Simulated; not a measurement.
**GeSb4Te4: uniaxial strain along c**

A series on GeSb4Te4: uniaxial strain along c, -4 to +4 %; the lengths of a and b and the atoms relax, the angles are held. Wanted: energy, stress and any gap along the series.

Method: DFT PBEsol, scalar-relativistic, plane waves, PAW.

3 further runs of the same task are left out: 3 set aside as unsound or not needed.

### 1 The system as given

Symmetry: P-3m1, No. 164, trigonal system. Conventional cell: a = 4.267 Å, b = 4.267 Å, c = 17.007 Å, α = 90.00°, β = 90.00°, γ = 120.00°. Ge (site symmetry -3m) is surrounded by 6 Te at 2.96 Å. Sb (site symmetry 3m) has 3 Sb at 2.92 Å and 3 Te at 3.44 Å in its first shell of neighbours. Sb (site symmetry 3m) has 6 Te at 3.00 to 3.15 Å in its first shell of neighbours. Te (site symmetry 3m) is surrounded by 3 Ge at 2.96 Å and 3 Sb at 3.15 Å. Te (site symmetry 3m) has 6 Sb at 3.00 to 3.44 Å in its first shell of neighbours.

As a file:

```cif
data_structure
_symmetry_space_group_name_H-M 'P 1'
_symmetry_Int_Tables_number 1
_cell_length_a 4.2666
_cell_length_b 4.2666
_cell_length_c 17.0067
_cell_angle_alpha 90.000
_cell_angle_beta 90.000
_cell_angle_gamma 120.000
_cell_volume 268.11
loop_
_atom_site_label
_atom_site_type_symbol
_atom_site_fract_x
_atom_site_fract_y
_atom_site_fract_z
_atom_site_occupancy
Ge1 Ge 0.00000 0.00000 0.00000 1
Sb1 Sb 0.33333 0.66667 0.54586 1
Sb2 Sb 0.66667 0.33333 0.45414 1
Sb3 Sb 0.66667 0.33333 0.78736 1
Sb4 Sb 0.33333 0.66667 0.21264 1
Te1 Te 0.33333 0.66667 0.90322 1
Te2 Te 0.66667 0.33333 0.09678 1
Te3 Te 0.00000 0.00000 0.68674 1
Te4 Te 0.00000 0.00000 0.31326 1
```

It goes back to an entry of the Materials Project, which need not be the stable form.

This cell was relaxed beforehand with the same method: volume 29.79 Å³/atom, gap on the mesh none (metal).

### 2 Zero strain

Input file input.yaml:

```yaml
crystal:
  lattice:
    - [4.2666100355, 0.0, 0.0]
    - [-2.1333050178, 3.6949926788, 0.0]
    - [0.0, 0.0, 17.0067066537]
  atoms:
    - { symbol: Ge, position: [0.0, 0.0, 0.0] }
    - { symbol: Sb, position: [0.3333333333, 0.6666666667, 0.5458633036] }
    - { symbol: Sb, position: [0.6666666667, 0.3333333333, 0.4541366964] }
    - { symbol: Sb, position: [0.6666666667, 0.3333333333, 0.7873570402] }
    - { symbol: Sb, position: [0.3333333333, 0.6666666667, 0.2126429598] }
    - { symbol: Te, position: [0.3333333333, 0.6666666667, 0.9032211307] }
    - { symbol: Te, position: [0.6666666667, 0.3333333333, 0.0967788693] }
    - { symbol: Te, position: [0.0, 0.0, 0.6867444281] }
    - { symbol: Te, position: [0.0, 0.0, 0.3132555719] }
basis:
  ecutwfc: 420
kpoints:
  mp_grid: { grid: [12, 12, 2] }
hamiltonian:
  xc: pbesol
scf:
  occupations: { method: gaussian, width: 0.1 }
output:
  forces: true
  stress: true
  eigenvalues: true
```

Command:

```console
> dft run input.yaml --threads 2 --pin off --max-ram 5120MiB --backend cpu --events-out ev --progress --plain --runs-dir out
```

The session goes on with these runs: At -2.0 %; the cell strained by +2.0 %; strain -4.0 %; At +4.0 %.

Before running it: what results should come out? Wanted: (1/V) d²E/dε² at zero strain, cubic fit; strain of the free axis a per applied strain.

**Answer**, as computed:

| quantity | value |
| --- | --- |
| largest energy cost | 6.6 meV/atom at -4.0 % |
| (1/V) d²E/dε² at zero strain, cubic fit | 40 GPa |
| strain of the free axis a per applied strain | -0.27 |

From the curvature follows Young's modulus along c, angles held: 40 GPa. Compression by 4 % costs 6.6 meV/atom and stretching 5.3. The free axis a moves against the applied strain (factor -0.27). The runs treat Sb, Te without spin-orbit coupling.

Wall time of the runs with 9 atoms in the input, where recorded: PBEsol single point, 41 s; PBEsol cell relaxation (2 runs), 62 s to 8.9 min each. They ran on 2 threads of Arm Neoverse N1 or Intel Xeon Platinum 8488C (Sapphire Rapids). Each time covers all that its run computed. The hosts were shared with other jobs. The program was a development build.
